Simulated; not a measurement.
**SnO2: Ga on a Sn site**

What does Ga on a Sn site do to the electrons of SnO2? The defect is relaxed in a supercell and its densities are compared with the perfect crystal's.

Computed with an electronic-structure code (DFT PBE, scalar-relativistic, plane waves, PAW, unless a step's input says otherwise).

### 1 Starting point

It takes space group P4_2/mnm (No. 136, tetragonal). The conventional cell has a = 4.738 Å, b = 4.738 Å, c = 3.186 Å, α = 90.00°, β = 90.00°, γ = 90.00°. Around Sn (site symmetry mmm) lie 6 O at 2.05 to 2.06 Å. Around O (site symmetry m2m) lie 3 Sn at 2.05 to 2.06 Å.

Structure file:

```xyz
48
Lattice="-4.7380 -4.7380 3.1865 -4.7380 4.7380 3.1865 -9.4760 0.0000 -6.3730" Properties=species:S:1:pos:R:3 pbc="T T T"
Sn    0.0000    0.0000    0.0000
Sn   -9.4760    0.0000   -3.1865
Sn   -4.7380    0.0000    3.1865
Sn   -9.4760    0.0000    0.0000
Sn   -9.4760    0.0000    3.1865
Sn  -14.2140    0.0000    0.0000
Sn   -4.7380    0.0000   -3.1865
Sn   -4.7380    0.0000    0.0000
Sn  -11.8450   -2.3690   -1.5932
Sn   -7.1070    2.3690   -1.5932
Sn  -11.8450    2.3690   -1.5932
Sn   -7.1070    2.3690    1.5933
Sn   -2.3690   -2.3690    1.5933
Sn   -7.1070   -2.3690   -1.5932
Sn   -7.1070   -2.3690    1.5933
Sn   -2.3690    2.3690    1.5933
O   -12.7590   -3.2830   -3.1865
O    -8.0210    1.4550   -3.1865
O   -12.7590    1.4550   -3.1865
O    -8.0210    1.4550    0.0000
O    -8.0210    1.4550    3.1865
O   -12.7590    1.4550    0.0000
O    -8.0210   -3.2830    0.0000
O    -3.2830    1.4550    0.0000
O   -13.3000   -0.9140   -1.5932
O   -13.3000   -0.9140    1.5933
O   -13.3000    3.8240   -1.5932
O    -8.5620    3.8240    1.5933
O    -3.8240   -0.9140    1.5933
O    -8.5620   -0.9140   -1.5932
O    -8.5620   -0.9140    1.5933
O    -8.5620   -0.9140    4.7797
O   -10.9310   -1.4550   -3.1865
O   -10.9310   -1.4550    0.0000
O   -15.6690   -1.4550    0.0000
O   -10.9310   -1.4550    3.1865
O    -6.1930    3.2830    3.1865
O   -10.9310    3.2830    0.0000
O    -6.1930   -1.4550    0.0000
O    -6.1930   -1.4550    3.1865
O   -10.3900   -3.8240   -1.5932
O    -5.6520    0.9140   -1.5932
O   -10.3900    0.9140   -1.5932
O    -5.6520    0.9140    1.5933
O   -15.1280    0.9140   -1.5932
O   -10.3900    0.9140    1.5933
O    -5.6520   -3.8240    1.5933
O   -10.3900    0.9140   -4.7797
```

The runs take a perfect supercell of 48 atoms; the defect goes to fractional position (0.000, 0.000, 0.000).

### 2 The perfect supercell

input.yaml

```yaml
crystal:
  lattice:
    - [-4.738, -4.738, 3.1865]
    - [-4.738, 4.738, 3.1865]
    - [-9.476, 0.0, -6.373]
  atoms:
    - { symbol: Sn, position: [0.0, 0.0, 0.0] }
    - { symbol: Sn, position: [0.25, 0.25, 0.75] }
    - { symbol: Sn, position: [0.5, 0.5, 0.0] }
    - { symbol: Sn, position: [0.5, 0.5, 0.5] }
    - { symbol: Sn, position: [0.75, 0.75, 0.25] }
    - { symbol: Sn, position: [0.75, 0.75, 0.75] }
    - { symbol: Sn, position: [0.0, 0.0, 0.5] }
    - { symbol: Sn, position: [0.25, 0.25, 0.25] }
    - { symbol: Sn, position: [0.75, 0.25, 0.75] }
    - { symbol: Sn, position: [0.0, 0.5, 0.5] }
    - { symbol: Sn, position: [0.25, 0.75, 0.75] }
    - { symbol: Sn, position: [0.25, 0.75, 0.25] }
    - { symbol: Sn, position: [0.5, 0.0, 0.0] }
    - { symbol: Sn, position: [0.5, 0.0, 0.5] }
    - { symbol: Sn, position: [0.75, 0.25, 0.25] }
    - { symbol: Sn, position: [0.0, 0.5, 0.0] }
    - { symbol: O, position: [0.769675, 0.076775, 0.923225] }
    - { symbol: O, position: [0.019675, 0.326775, 0.673225] }
    - { symbol: O, position: [0.269675, 0.576775, 0.923225] }
    - { symbol: O, position: [0.269675, 0.576775, 0.423225] }
    - { symbol: O, position: [0.519675, 0.826775, 0.173225] }
    - { symbol: O, position: [0.519675, 0.826775, 0.673225] }
    - { symbol: O, position: [0.769675, 0.076775, 0.423225] }
    - { symbol: O, position: [0.019675, 0.326775, 0.173225] }
    - { symbol: O, position: [0.673225, 0.480325, 0.826775] }
    - { symbol: O, position: [0.923225, 0.730325, 0.576775] }
    - { symbol: O, position: [0.173225, 0.980325, 0.826775] }
    - { symbol: O, position: [0.173225, 0.980325, 0.326775] }
    - { symbol: O, position: [0.423225, 0.230325, 0.076775] }
    - { symbol: O, position: [0.423225, 0.230325, 0.576775] }
    - { symbol: O, position: [0.673225, 0.480325, 0.326775] }
    - { symbol: O, position: [0.923225, 0.730325, 0.076775] }
    - { symbol: O, position: [0.480325, 0.173225, 0.826775] }
    - { symbol: O, position: [0.730325, 0.423225, 0.576775] }
    - { symbol: O, position: [0.980325, 0.673225, 0.826775] }
    - { symbol: O, position: [0.980325, 0.673225, 0.326775] }
    - { symbol: O, position: [0.230325, 0.923225, 0.076775] }
    - { symbol: O, position: [0.230325, 0.923225, 0.576775] }
    - { symbol: O, position: [0.480325, 0.173225, 0.326775] }
    - { symbol: O, position: [0.730325, 0.423225, 0.076775] }
    - { symbol: O, position: [0.826775, 0.019675, 0.673225] }
    - { symbol: O, position: [0.076775, 0.269675, 0.423225] }
    - { symbol: O, position: [0.326775, 0.519675, 0.673225] }
    - { symbol: O, position: [0.326775, 0.519675, 0.173225] }
    - { symbol: O, position: [0.576775, 0.769675, 0.923225] }
    - { symbol: O, position: [0.576775, 0.769675, 0.423225] }
    - { symbol: O, position: [0.826775, 0.019675, 0.173225] }
    - { symbol: O, position: [0.076775, 0.269675, 0.923225] }
basis:
  ecutwfc: 420
  fft_grid_basis: typed
kpoints:
  mp_grid: { grid: [2, 2, 1] }
hamiltonian:
  xc: pbe
  pseudopotentials: { kind: paw }
scf:
  occupations: { method: gaussian, width: 0.05 }
output:
  forces: true
  stress: false
  eigenvalues: true
  bader: false
  write_density: true
  volumetric_format: npy
```

The run is started by

```bash
dft run input.yaml --threads 4 --pin off --max-ram 10240MiB --backend cpu --events-out ev --progress --plain --runs-dir out
```

What it wrote, cut to the lines that bear on the results:

```text
Warning: RAYON_NUM_THREADS=4 ignored (pool sized by the plan → 4); use --threads N
[...]
Pseudopotentials: kind: paw
Pseudopotential: Sn, paw, valence charge 14, recommended cutoff 420 eV (normal), Sn.paw
Pseudopotential: O, paw, valence charge 6, recommended cutoff 420 eV (normal), O.paw
Functional definition: PBE
[...]
Crystal: 48 atoms, lattice volume = 572.261 Å³
Basis set: ecut = 420 eV, 11203 PW (Γ), exchange–correlation on 100×100×160 points (8 copies of the dense FFT grid, shifted against one another)
Bands: 256, of which v1, the nominal top of the filled ones, is band 208 counted from 1 (207 counted from 0)
Symmetry: 32 space group operations
[...]
SCF iter   7: F=-114542.571076 eV  HF=-114542.571076 eV  |F-HF|=1.94e-9  |Δ(HF+E_count)|=   1.87e-8  Δρ=8.57e-7  dr2=3.93e-9  ethr=2.40e-11  ⟨swp⟩=11.0  Hψ=3005  notcnv=0
[...]
SCF converged after 7 iterations
Free energy (F): -114542.571076 eV
[...]
E sigma→0 (E₀):  -114542.571076 eV
Fermi energy:    10.170742 eV
[...]
--- Forces (eV/Å), atoms counted from 1 ---
  atom   1  Sn    -0.00000000     0.00000000    -0.00000000
  atom   2  Sn    -0.00000000    -0.00000000    -0.00000000
  atom   3  Sn     0.00000000     0.00000000     0.00000000
  atom   4  Sn    -0.00000000     0.00000000     0.00000000
  atom   5  Sn     0.00000000    -0.00000000     0.00000000
  atom   6  Sn    -0.00000000    -0.00000000     0.00000000
  atom   7  Sn    -0.00000000    -0.00000000    -0.00000000
  atom   8  Sn    -0.00000000    -0.00000000    -0.00000000
[...]
--- Band table (eV) ---
[...]
```

Run time: 9.1 s. Hardware: 4 threads of Arm Neoverse V1, shared host; peak memory 2.1 GiB.

### 3 Relaxing the defect cell


Changes to input.yaml since step 2:

```diff
@@ -6,7 +6,7 @@
   atoms:
-    - { symbol: Sn, position: [0.0, 0.0, 0.0] }
-    - { symbol: Sn, position: [0.25, 0.25, 0.75] }
+    - { symbol: Ga, position: [0.0001634536, 0.0067634611, 0.0014253037], spin: 0.5 }
+    - { symbol: Sn, position: [0.2514190851, 0.2451078786, 0.7498853238] }
     - { symbol: Sn, position: [0.5, 0.5, 0.0] }
     - { symbol: Sn, position: [0.5, 0.5, 0.5] }
-    - { symbol: Sn, position: [0.75, 0.75, 0.25] }
+    - { symbol: Sn, position: [0.7534325279, 0.7466134506, 0.250855293] }
     - { symbol: Sn, position: [0.75, 0.75, 0.75] }
@@ -22,3 +22,3 @@
     - { symbol: Sn, position: [0.0, 0.5, 0.0] }
-    - { symbol: O, position: [0.769675, 0.076775, 0.923225] }
+    - { symbol: O, position: [0.759439986, 0.089843865, 0.9249397993], spin: 0.5 }
     - { symbol: O, position: [0.019675, 0.326775, 0.673225] }
@@ -32,3 +32,3 @@
     - { symbol: O, position: [0.923225, 0.730325, 0.576775] }
-    - { symbol: O, position: [0.173225, 0.980325, 0.826775] }
+    - { symbol: O, position: [0.1715570483, 0.9898300726, 0.8240838532], spin: 0.5 }
     - { symbol: O, position: [0.173225, 0.980325, 0.326775] }
@@ -37,3 +37,3 @@
     - { symbol: O, position: [0.673225, 0.480325, 0.326775] }
-    - { symbol: O, position: [0.923225, 0.730325, 0.076775] }
+    - { symbol: O, position: [0.9251729902, 0.7219267578, 0.0817367391], spin: 0.5 }
     - { symbol: O, position: [0.480325, 0.173225, 0.826775] }
@@ -42,3 +42,3 @@
     - { symbol: O, position: [0.980325, 0.673225, 0.326775] }
-    - { symbol: O, position: [0.230325, 0.923225, 0.076775] }
+    - { symbol: O, position: [0.230468015, 0.9141003655, 0.0812299066], spin: 0.5 }
     - { symbol: O, position: [0.230325, 0.923225, 0.576775] }
@@ -52,4 +52,6 @@
     - { symbol: O, position: [0.576775, 0.769675, 0.423225] }
-    - { symbol: O, position: [0.826775, 0.019675, 0.173225] }
-    - { symbol: O, position: [0.076775, 0.269675, 0.923225] }
+    - { symbol: O, position: [0.832429566, 0.0256999494, 0.1686157611], spin: 0.5 }
+    - { symbol: O, position: [0.083287564, 0.2611482227, 0.921147355], spin: 0.5 }
+magnetization:
+  spin_polarized: true
 basis:
@@ -67,5 +69,10 @@
   stress: false
-  eigenvalues: true
+  eigenvalues: false
   bader: false
-  write_density: true
+  write_density: false
   volumetric_format: npy
+  populations: true
+relax:
+  adjacent_minimum: "off"
+  max_steps: 30
+  f_tol: 0.05
```

The run is started by

```bash
dft run input.yaml --threads 4 --pin off --max-ram 10240MiB --backend cpu --events-out ev --progress --plain --runs-dir out
```

What it wrote:

```text
settings of this run that can trade accuracy for cost: output.eigenvalues: false. Do not mix this run's numbers with those of runs without the same settings; the input reference describes each key
Warning: RAYON_NUM_THREADS=4 ignored (pool sized by the plan → 4); use --threads N
Engine: dft, aarch64-unknown-linux-gnu
[... 1 set-up line as earlier in the session ...]
Pseudopotential: Ga, paw, valence charge 13, recommended cutoff 420 eV (normal), Ga.paw
[... 3 set-up lines as earlier in the session ...]
  parameter kappa = 0.804
  parameter beta = 0.06672455060314922
  exchange = pbe_x(kappa = kappa, mu = beta*pi^2/3)
  correlation = pbe_c(beta = beta)
Crystal: 48 atoms, lattice volume = 572.261 Å³
Basis set: ecut = 420 eV, 11203 PW (Γ), exchange–correlation on 100×100×160 points (8 copies of the dense FFT grid, shifted against one another)
Bands: 258, of which v1, the nominal top of the filled ones, is band 208 counted from 1 (207 counted from 0)
Symmetry: 1 space group operations
Space group: P1 (ITA 1), of the structure as read, at distance tolerance 8.3e-5 Å
Magnetic group: BNS 1.1 (UNI 1), of the structure as read, at distance tolerance 8.3e-5 Å
k-points: 4
Non-local potential: Ga, projectors of the file, l = 0: 2, l = 1: 2, l = 2: 3, l = 3: 1
Non-local potential: Sn, projectors of the file, l = 0: 2, l = 1: 2, l = 2: 2, l = 3: 2
Non-local potential: O, projectors of the file, l = 0: 2, l = 1: 2, l = 2: 1
PAW form: soft (Blöchl's): semilocal exchange-correlation on the pseudo side does not see the compensation charge
PAW one-centre angular grid: Ga, 590 points (default); XC on 64 Gauss nodes
PAW one-centre angular grid: Sn, 590 points (default); XC on 64 Gauss nodes
PAW one-centre angular grid: O, 110 points (default); XC on 64 Gauss nodes
Initial density: superposition of atomic densities (chi_scale 0.1, normalization cell, long waves kept (reshape's long-wave potential 0.02 eV rms))
Starting moments: Σ|m| = 3.5 μB on 7 of 48 sites
Initial wavefunctions: pseudopotential atomic-orbital guess
Functional: x = pbe(κ = 0.804, μ = 0.2195149727645171), c = pbe(β = 0.06672455060314922)
SCF iter   1: F=—  HF=-112307.793760 eV  |F-HF|=—  |Δ(HF+E_count)|=         —  Δρ=5.08e-2 (↑4.31e-2 ↓5.08e-2)  dr2=3.30e1  dr2_m=1.16e0  M=0.684 μB ∫|m|=1.163 μB  β_m=0.30  ethr=3.10e-3  ⟨swp⟩=5.2  Hψ=7904  notcnv=0  defer=109
preconditioner: auto → Kerker (q_TF=auto, 2.586 Å⁻¹)  [metal: Δε(μ)=0.040 eV  Ē_g=20.166 eV  σ=0.050 eV  W_gap=0.41  n_scr=166 (ndim 8)  ℏωp=31.6 eV  f_vac=0.000  D(μ)=6.76/eV (n_scr^D=32)]
spin=Collinear: Kerker preconditioning applied to the charge; magnetization (m = ρ↑ − ρ↓) channel mixes plain (no charge-response kernel on spin).
SCF iter   2: F=—  HF=-112302.797044 eV  |F-HF|=—  |Δ(HF+E_count)|=    5.00e0  Δρ=3.48e-2 (↑2.94e-2 ↓3.48e-2)  dr2=1.43e1  dr2_m=6.64e-1  M=0.501 μB ∫|m|=0.943 μB  β_m=0.30  ethr=3.10e-3  ⟨swp⟩=2.9  Hψ=3194  notcnv=0  defer=360
preconditioner: auto → Resta (q_TF=auto, 2.586 Å⁻¹)  ε∞=3.5  [insulator: Δε(μ)=0.094 eV  Ē_g=20.037 eV  σ=0.050 eV  W_gap=0.81  n_scr=166 (ndim 8)  ℏωp=31.6 eV  f_vac=0.000  D(μ)=3.59/eV (n_scr^D=10)  ε∞_Penn≈3.5]
spin=Collinear: Resta preconditioning applied to the charge; magnetization (m = ρ↑ − ρ↓) channel mixes plain (no charge-response kernel on spin).
SCF iter   3: F=—  HF=-112299.529576 eV  |F-HF|=—  |Δ(HF+E_count)|=    3.27e0  Δρ=1.54e-2 (↑1.54e-2 ↓1.43e-2)  dr2=1.90e0  dr2_m=3.49e-1  M=0.503 μB ∫|m|=0.888 μB  β_m=0.30  ethr=3.10e-3  ⟨swp⟩=2.1  Hψ=2745  notcnv=0  defer=360
SCF iter   4: F=—  HF=-112299.350810 eV  |F-HF|=—  |Δ(HF+E_count)|=   1.79e-1  Δρ=9.47e-3 (↑8.84e-3 ↓9.47e-3)  dr2=7.22e-1  dr2_m=2.08e-1  M=0.500 μB ∫|m|=0.788 μB  β_m=0.30  ethr=4.59e-4  ⟨swp⟩=2.2  Hψ=2425  notcnv=0  defer=356
[... 116 lines left out ...]
    - { symbol: O, position: [0.27230214028893535, 0.5726744958794356, 0.9229742576619251] }
    - { symbol: O, position: [0.27027446154984747, 0.579595597782888, 0.42268049494810167] }
    - { symbol: O, position: [0.5194315738534193, 0.8279244999669675, 0.17393387748559683] }
    - { symbol: O, position: [0.5199443996431256, 0.8280351652007073, 0.6744661117902212] }
    - { symbol: O, position: [0.7709674796418594, 0.07783373441761701, 0.4239138165381508] }
    - { symbol: O, position: [0.020109591750582956, 0.3318837463745257, 0.17564392542297785] }
    - { symbol: O, position: [0.6725285860097163, 0.47891100024984534, 0.8263395234822739] }
    - { symbol: O, position: [0.9213926678013915, 0.729967339046069, 0.575467289696087] }
    - { symbol: O, position: [0.1665958360860765, 0.9777658479145259, 0.8314666778584885] }
    - { symbol: O, position: [0.17248719619720787, 0.980491989210566, 0.32582957161944087] }
    - { symbol: O, position: [0.42345952608726634, 0.22953022663416234, 0.07672065542915214] }
    - { symbol: O, position: [0.420353188230316, 0.22905935958154108, 0.5775163082559505] }
    - { symbol: O, position: [0.6737274274531344, 0.47940754319114665, 0.3252567763502312] }
    - { symbol: O, position: [0.9282022660015345, 0.7359630700711991, 0.07121202467935805] }
    - { symbol: O, position: [0.48106192146932314, 0.17205219219677645, 0.8261822761838462] }
    - { symbol: O, position: [0.7299852838582161, 0.4202416380070902, 0.5774669588572341] }
    - { symbol: O, position: [0.98014212060174, 0.6679414214462773, 0.8244862899196643] }
    - { symbol: O, position: [0.9787527187610199, 0.6727545324805668, 0.32591054186829815] }
    - { symbol: O, position: [0.22547574584222835, 0.9260689590023743, 0.07321644729671689] }
    - { symbol: O, position: [0.22931028244068932, 0.9222398511768165, 0.5761803671416776] }
    - { symbol: O, position: [0.48024568310097165, 0.172247044622121, 0.32576304522996397] }
    - { symbol: O, position: [0.7279378626681205, 0.4273433124231139, 0.07708689946925162] }
    - { symbol: O, position: [0.8280124007783731, 0.019480871046924336, 0.674431398528184] }
    - { symbol: O, position: [0.07877688126063373, 0.2701755716242975, 0.4247077847217604] }
    - { symbol: O, position: [0.32651820379058716, 0.5206209844174123, 0.6749076434912912] }
    - { symbol: O, position: [0.32763068815955876, 0.5211838797694397, 0.17381174691291645] }
    - { symbol: O, position: [0.5768133818217351, 0.7705353554967804, 0.9235223727327638] }
    - { symbol: O, position: [0.579996473844974, 0.7709929705418818, 0.4226390214233676] }
    - { symbol: O, position: [0.833575154802541, 0.022262664438493673, 0.16863148355641333] }
    - { symbol: O, position: [0.07238646185245906, 0.2639419646811175, 0.9289766125839781] }
--- Löwdin populations: 48 sites ---
  site symbol       q [e]    m [muB]
     0     Ga     12.0208    -0.0070
     1     Sn     12.2512    -0.0027
     2     Sn     12.2422    -0.0001
     3     Sn     12.2596     0.0001
     4     Sn     12.2513    -0.0027
     5     Sn     12.2442    -0.0004
     6     Sn     12.2459    -0.0008
     7     Sn     12.2441    -0.0004
     8     Sn     12.2495    -0.0021
     9     Sn     12.2487    -0.0004
    10     Sn     12.2492    -0.0013
    11     Sn     12.2495    -0.0021
    12     Sn     12.2508    -0.0036
    13     Sn     12.2516    -0.0003
    14     Sn     12.2492    -0.0013
    15     Sn     12.2474    -0.0024
    16      O      6.7183     0.0822
    17      O      6.7988     0.0066
    18      O      6.7982     0.0053
    19      O      6.8028    -0.0003
    20      O      6.7984     0.0081
    21      O      6.8026     0.0026
    22      O      6.8018     0.0059
    23      O      6.7975     0.0082
    24      O      6.8036     0.0010
    25      O      6.8034     0.0032
    26      O      6.7367     0.0583
    27      O      6.8018     0.0069
    28      O      6.8022     0.0042
    29      O      6.8014     0.0007
    30      O      6.7991     0.0003
    31      O      6.7325     0.0619
    32      O      6.7984     0.0080
    33      O      6.8029    -0.0003
    34      O      6.7976     0.0081
    35      O      6.7988     0.0067
    36      O      6.7184     0.0819
    37      O      6.8018     0.0059
    38      O      6.8026     0.0026
    39      O      6.7983     0.0052
    40      O      6.8019     0.0069
    41      O      6.8034     0.0032
    42      O      6.7990     0.0003
    43      O      6.8036     0.0010
    44      O      6.8022     0.0042
    45      O      6.8014     0.0007
    46      O      6.7366     0.0586
    47      O      6.7326     0.0616
  spilling = 0.004930 (of n_electrons = 415.000000)
settings of this run that can trade accuracy for cost: output.eigenvalues: false. Do not mix this run's numbers with those of runs without the same settings; the input reference describes each key
```

Wall time 2.6 min (4 threads of Arm Neoverse V1, shared host); peak memory 3.1 GiB.

```
step  energy from step 1 (eV)  largest force component (eV/Å)
   1                    0.000                           1.877
   2                   -0.572                           0.499
   3                   -0.669                           0.058
   4                   -0.669                           0.027
```

(Part 1 of 3 ends here.)
